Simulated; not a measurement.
**C4H8O2Si: a spread of methods and bases**

Aim: run C4H8O2Si under a spread of inputs, and see what each costs and gives.

Program: an electronic-structure code, Gaussian basis. Level of theory: the settings change from run to run. These are calculated values, not measurements.

### Step 1. The geometry

The structure was relaxed beforehand with PBE0-D4 in a triple-zeta def2 set.

15 atoms, charge 0, spin multiplicity 1.

Atoms are counted from 1 here; the program's logs count them from 0.

Bond lengths: C1–C2 1.331 Å, C1–H8 1.087 Å, C1–H9 1.087 Å, C2–Si3 1.853 Å, C2–H10 1.089 Å, Si3–O4 1.646 Å, Si3–O5 1.646 Å, Si3–C6 1.853 Å, O4–H11 0.959 Å, O5–H12 0.959 Å, C6–C7 1.331 Å, C6–H13 1.089 Å, C7–H14 1.087 Å, C7–H15 1.087 Å. Angles: C2–C1–H8 121.6°, C2–C1–H9 122.4°, H8–C1–H9 116.0°, C1–C2–Si3 123.0°, C1–C2–H10 118.2°, Si3–C2–H10 118.7°, C2–Si3–O4 110.4°, C2–Si3–O5 104.6°, C2–Si3–C6 113.7°, O4–Si3–O5 113.3°, O4–Si3–C6 104.6°, O5–Si3–C6 110.4°, Si3–O4–H11 116.5°, Si3–O5–H12 116.5°, Si3–C6–C7 123.0°, Si3–C6–H13 118.7°, C7–C6–H13 118.2°, C6–C7–H14 121.6° and more.

Coordinates:

```xyz
15

C    -1.1230   -2.3321   -0.3544
C    -0.0249   -1.6190   -0.1168
Si    0.1069    0.1898   -0.4980
O    -1.0608    0.6372   -1.5689
O     1.6339    0.3811   -1.0827
C    -0.1634    1.2842    0.9730
C     0.8348    1.8165    1.6739
H    -2.0068   -1.8845   -0.8019
H    -1.1954   -3.3885   -0.1111
H     0.8258   -2.1204    0.3423
H    -1.1076    0.1352   -2.3845
H     1.9034    1.2781   -1.2884
H    -1.1840    1.4861    1.2947
H     1.8740    1.6428    1.4067
H     0.6653    2.4428    2.5454
```

### Step 2. r2SCAN/ANO-RCC-VTZP

Set apart from the defaults: unrestricted orbitals, atoms shaken by 0.15 Å, D4 dispersion, high accuracy.

Contents of in.yaml:

```yaml
crystal:
  periodic: [false, false, false]
  atoms:
    - {symbol: C, position_ang: [-1.050552, -2.301953, -0.118531]}
    - {symbol: C, position_ang: [0.128103, -1.519441, -0.319557]}
    - {symbol: Si, position_ang: [0.203917, -0.044457, -0.482104]}
    - {symbol: O, position_ang: [-1.024741, 0.536925, -1.908351]}
    - {symbol: O, position_ang: [1.624442, 0.223275, -0.896540]}
    - {symbol: C, position_ang: [-0.063512, 1.323295, 0.753958]}
    - {symbol: C, position_ang: [0.947582, 1.838480, 1.896172]}
    - {symbol: H, position_ang: [-2.161907, -1.669607, -0.655909]}
    - {symbol: H, position_ang: [-0.978047, -3.438633, -0.428088]}
    - {symbol: H, position_ang: [0.780219, -1.938703, 0.149530]}
    - {symbol: H, position_ang: [-1.226436, 0.035640, -2.289088]}
    - {symbol: H, position_ang: [2.074258, 1.265290, -1.166336]}
    - {symbol: H, position_ang: [-1.337615, 1.151566, 1.290824]}
    - {symbol: H, position_ang: [2.147773, 1.719221, 1.452075]}
    - {symbol: H, position_ang: [0.575112, 2.578732, 2.836419]}
basis:
  gaussian: {orbitals: ANO-RCC-VTZP}
magnetization: {spin_polarized: true, initial_magnetization: 0}
hamiltonian: {xc: {name: r2SCAN}, dispersion: d4}
accuracy: high
```

Command:

```
> dft run in.yaml --threads 4 --pin off --events-out ev --progress --plain --max-ram 11315MiB
```

Log:

```text
Functional definition: r2SCAN
  name "r2SCAN"
  cite "Furness, Kaplan, Ning, Perdew & Sun, J. Phys. Chem. Lett. 11, 8208 (2020) doi:10.1021/acs.jpclett.0c02405"
  cite "Furness, Kaplan, Ning, Perdew & Sun, J. Phys. Chem. Lett. 11, 9248 (2020) doi:10.1021/acs.jpclett.0c03077"
  parent r2scan
  parameter k0 = 0.174
  parameter k1 = 0.065
  parameter a1 = 4.9479
  exchange = r2scan_x(k0 = k0, k1 = k1, a1 = a1)
  correlation = r2scan_c
6320 factors; integrals over basis functions are off by at most 3.3e-9 eV
mean field evaluation 1: about -16229.6050 eV, gradient 8.2e1 eV
mean field evaluation 2: about -16006.5959 eV, gradient 1.8e2 eV
mean field evaluation 4: about -16251.9433 eV, gradient 2.7e1 eV
mean field evaluation 8: about -16255.7111 eV, gradient 2.0e0 eV
mean field evaluation 16: about -16255.7370 eV, gradient 4.2e-3 eV
mean field evaluation 32: about -16255.7385 eV, gradient 4.4e-1 eV
mean field -16255.74102500 eV, -597.3874641316 hartree, gradient 2.6e-8 eV, S^2 0.103586; 5 other end points of the search recorded, 0 dependent functions left out
reference -16255.74103661 eV, -597.3874645584 hartree; 31, 31 occupied and 295, 295 virtual orbitals, 6320 factors
Total energy: -16255.83969035 eV, -597.3910900165 hartree
Relativity: scalar
```

Run time: 8 min. Hardware: 4 threads of Arm Neoverse V1, shared host; peak memory 5.4 GiB.

⟨S²⟩ 0.104. The spin excess of 0.10 shows a contaminated determinant.

### Step 3. revPBE0/6-31G

This run has D4 dispersion.

Contents of in.yaml:

```yaml
crystal:
  periodic: [false, false, false]
  atoms:
    - {symbol: C, position_ang: [-1.123043, -2.332057, -0.354435]}
    - {symbol: C, position_ang: [-0.024875, -1.619015, -0.116760]}
    - {symbol: Si, position_ang: [0.106854, 0.189822, -0.498005]}
    - {symbol: O, position_ang: [-1.060847, 0.637188, -1.568875]}
    - {symbol: O, position_ang: [1.633929, 0.381113, -1.082727]}
    - {symbol: C, position_ang: [-0.163412, 1.284177, 0.973048]}
    - {symbol: C, position_ang: [0.834803, 1.816462, 1.673868]}
    - {symbol: H, position_ang: [-2.006762, -1.884518, -0.801914]}
    - {symbol: H, position_ang: [-1.195428, -3.388490, -0.111089]}
    - {symbol: H, position_ang: [0.825832, -2.120366, 0.342296]}
    - {symbol: H, position_ang: [-1.107609, 0.135187, -2.384511]}
    - {symbol: H, position_ang: [1.903399, 1.278085, -1.288373]}
    - {symbol: H, position_ang: [-1.183980, 1.486087, 1.294688]}
    - {symbol: H, position_ang: [1.874033, 1.642827, 1.406737]}
    - {symbol: H, position_ang: [0.665303, 2.442797, 2.545350]}
basis:
  gaussian: {orbitals: 6-31G}
hamiltonian: {xc: {name: revPBE0}, dispersion: d4}
```

The command is unchanged.

Log, shortened:

```text
Functional definition: revPBE0
  name "revPBE0"
  cite "Zhang & Yang, Phys. Rev. Lett. 80, 890 (1998) doi:10.1103/PhysRevLett.80.890"
  cite "Adamo & Barone, J. Chem. Phys. 110, 6158 (1999) doi:10.1063/1.478522"
  cite "Perdew, Burke & Ernzerhof, Phys. Rev. Lett. 77, 3865 (1996) doi:10.1103/PhysRevLett.77.3865"
[...]
1054 factors; integrals over basis functions are off by at most 2.5e-4 eV
[...]
mean field -16241.55837461 eV, -596.8662613433 hartree, gradient 4.9e-5 eV, S^2 0.000000; 0 other end points of the search recorded, 0 dependent functions left out
reference -16241.55840517 eV, -596.8662624663 hartree; 31, 31 occupied and 52, 52 virtual orbitals, 1054 factors
Total energy: -16242.39612392 eV, -596.8970480627 hartree
```

Wall time 1.6 s (4 threads of Arm Neoverse V1, shared host).

### Step 4. PBE-QIDH/def2-TZVP

Set apart from the defaults: multiplicity 3, a grid of angular degree 47.

Changes to in.yaml since step 3:

```diff
@@ -19,3 +19,5 @@
 basis:
-  gaussian: {orbitals: 6-31G}
-hamiltonian: {xc: {name: revPBE0}, dispersion: d4}
+  gaussian: {orbitals: def2-TZVP, final_grid: {core_spheres: 20, valence_spheres: 16, degree: 47}}
+magnetization: {spin_polarized: true, initial_magnetization: 2}
+hamiltonian: {xc: {name: PBE-QIDH}}
+output: {forces: true}
```

The command is unchanged.

Log, shortened:

```text
Functional definition: PBE-QIDH
  name "PBE-QIDH"
  cite "Brémond, Sancho-García, Pérez-Jiménez & Adamo, J. Chem. Phys. 141, 031101 (2014) doi:10.1063/1.4890314"
  cite "Perdew, Burke & Ernzerhof, Phys. Rev. Lett. 77, 3865 (1996) doi:10.1103/PhysRevLett.77.3865"
[...]
1809 factors; integrals over basis functions are off by at most 1.3e-3 eV
[...]
mean field -16222.89404292 eV, -596.1803598049 hartree, gradient 2.9e-6 eV, S^2 2.015607; 2 other end points of the search recorded, 0 dependent functions left out
11 core orbitals not correlated: weight in the atoms' cores, before any rotation towards them, 1.000 or more for the frozen orbitals, at most 0.000 for the correlated occupied ones
reference -16222.89405746 eV, -596.1803603390 hartree; 21, 19 occupied and 239, 241 virtual orbitals, 1809 factors
second order -35.68745429 eV of doubles, -0.00000000 eV of singles
[...]
Atom 5 at    -0.163412     1.284177     0.973048 Å, force    -0.142760     0.033016    -0.085081 eV/Å
Atom 6 at     0.834803     1.816462     1.673868 Å, force     0.105252     0.056117     0.078863 eV/Å
Atom 7 at    -2.006762    -1.884518    -0.801914 Å, force     0.162377    -0.218170     0.142761 eV/Å
Atom 8 at    -1.195428    -3.388490    -0.111089 Å, force    -0.103161     0.270041    -0.099355 eV/Å
Atom 9 at     0.825832    -2.120366     0.342296 Å, force    -0.100367     0.254497    -0.116593 eV/Å
Atom 10 at    -1.107609     0.135187    -2.384511 Å, force     0.010742     0.119654     0.145625 eV/Å
Atom 11 at     1.903399     1.278085    -1.288373 Å, force    -0.058865    -0.153605     0.065274 eV/Å
Atom 12 at    -1.183980     1.486087     1.294688 Å, force     0.142142    -0.003957    -0.015917 eV/Å
Atom 13 at     1.874033     1.642827     1.406737 Å, force    -0.151267     0.022715     0.019909 eV/Å
Atom 14 at     0.665303     2.442797     2.545350 Å, force     0.013155    -0.096596    -0.112333 eV/Å
Dipole moment:     0.029414    -0.011531    -0.050206 e Å
```

It took 99 s on 4 threads of Arm Neoverse V1, shared host; peak memory 1.5 GiB.

Largest force 9.913 eV/Å, dipole 0.28 D, ⟨S²⟩ 2.016.

### Step 5. B3LYP/def2-TZVPD

Set apart from the defaults: D4 dispersion.

Changes to in.yaml since step 4:

```diff
@@ -19,5 +19,3 @@
 basis:
-  gaussian: {orbitals: def2-TZVP, final_grid: {core_spheres: 20, valence_spheres: 16, degree: 47}}
-magnetization: {spin_polarized: true, initial_magnetization: 2}
-hamiltonian: {xc: {name: PBE-QIDH}}
-output: {forces: true}
+  gaussian: {orbitals: def2-TZVPD}
+hamiltonian: {xc: {name: B3LYP}, dispersion: d4}
```

Same command.

Log, shortened:

```text
Functional definition: B3LYP
  name "B3LYP"
  cite "Stephens, Devlin, Chabalowski & Frisch, J. Phys. Chem. 98, 11623 (1994) doi:10.1021/j100096a001"
  cite "Becke, Phys. Rev. A 38, 3098 (1988) doi:10.1103/PhysRevA.38.3098"
  cite "Lee, Yang & Parr, Phys. Rev. B 37, 785 (1988) doi:10.1103/PhysRevB.37.785"
  cite "Vosko, Wilk & Nusair, Can. J. Phys. 58, 1200 (1980) doi:10.1139/p80-159"
[...]
1761 factors; their error is unknown
[...]
mean field -16256.55678057 eV, -597.4174425961 hartree, gradient 4.8e-5 eV, S^2 0.000000; 0 other end points of the search recorded, 0 dependent functions left out
reference -16256.55713638 eV, -597.4174556717 hartree; 31, 31 occupied and 312, 312 virtual orbitals, 1761 factors
Total energy: -16257.14681658 eV, -597.4391260195 hartree
```

Run time: 8.5 s. Hardware: 4 threads of Arm Neoverse V1, shared host; peak memory 0.92 GiB.

### Step 6. RPBE/pcseg-2

This run has density fitting with cc-pVTZ-jkfit, D4 dispersion, high accuracy.

Changes to in.yaml since step 5:

```diff
@@ -19,3 +19,5 @@
 basis:
-  gaussian: {orbitals: def2-TZVPD}
-hamiltonian: {xc: {name: B3LYP}, dispersion: d4}
+  gaussian: {orbitals: pcseg-2, fitting: {mean_field: cc-pVTZ-jkfit}}
+hamiltonian: {xc: {name: RPBE}, dispersion: d4}
+accuracy: high
+output: {forces: true}
```

The command is unchanged.

Log, shortened:

```text
Functional definition: RPBE
  name "RPBE"
  cite "Hammer, Hansen & Nørskov, Phys. Rev. B 59, 7413 (1999) doi:10.1103/PhysRevB.59.7413"
  cite "Perdew, Burke & Ernzerhof, Phys. Rev. Lett. 77, 3865 (1996) doi:10.1103/PhysRevLett.77.3865"
[...]
835 factors; integrals over basis functions are off by at most 8.1e-1 eV
[...]
mean field -16254.96956106 eV, -597.3591133548 hartree, gradient 5.9e-8 eV, S^2 0.000000; 0 other end points of the search recorded, 0 dependent functions left out
[...]
reference -16254.96956675 eV, -597.3591135639 hartree; 31, 31 occupied and 295, 295 virtual orbitals, 835 factors
Total energy: -16256.24215393 eV, -597.4058802801 hartree
Atom 0 at    -1.123043    -2.332057    -0.354435 Å, force    -0.463213    -0.312815    -0.092086 eV/Å
Atom 1 at    -0.024875    -1.619015    -0.116760 Å, force     0.466804     0.263926     0.105727 eV/Å
[...]
Atom 5 at    -0.163412     1.284177     0.973048 Å, force    -0.431524    -0.200216    -0.269338 eV/Å
Atom 6 at     0.834803     1.816462     1.673868 Å, force     0.416489     0.228423     0.308668 eV/Å
Atom 7 at    -2.006762    -1.884518    -0.801914 Å, force    -0.199985     0.076506    -0.094770 eV/Å
Atom 8 at    -1.195428    -3.388490    -0.111089 Å, force    -0.036787    -0.243283     0.047186 eV/Å
Atom 9 at     0.825832    -2.120366     0.342296 Å, force     0.195268    -0.095746     0.104723 eV/Å
Atom 10 at    -1.107609     0.135187    -2.384511 Å, force    -0.037421    -0.220145    -0.372331 eV/Å
Atom 11 at     1.903399     1.278085    -1.288373 Å, force     0.139029     0.400370    -0.094113 eV/Å
Atom 12 at    -1.183980     1.486087     1.294688 Å, force    -0.231362     0.032109     0.061022 eV/Å
Atom 13 at     1.874033     1.642827     1.406737 Å, force     0.229198    -0.024773    -0.040132 eV/Å
Atom 14 at     0.665303     2.442797     2.545350 Å, force    -0.017296     0.147128     0.202067 eV/Å
Dipole moment:     0.010417     0.018300    -0.046751 e Å
```

It took 9.5 s on 4 threads of Arm Neoverse V1, shared host; peak memory 0.63 GiB.

Largest force 0.639 eV/Å, dipole 0.25 D.

(Part 1 of 2 ends here.)
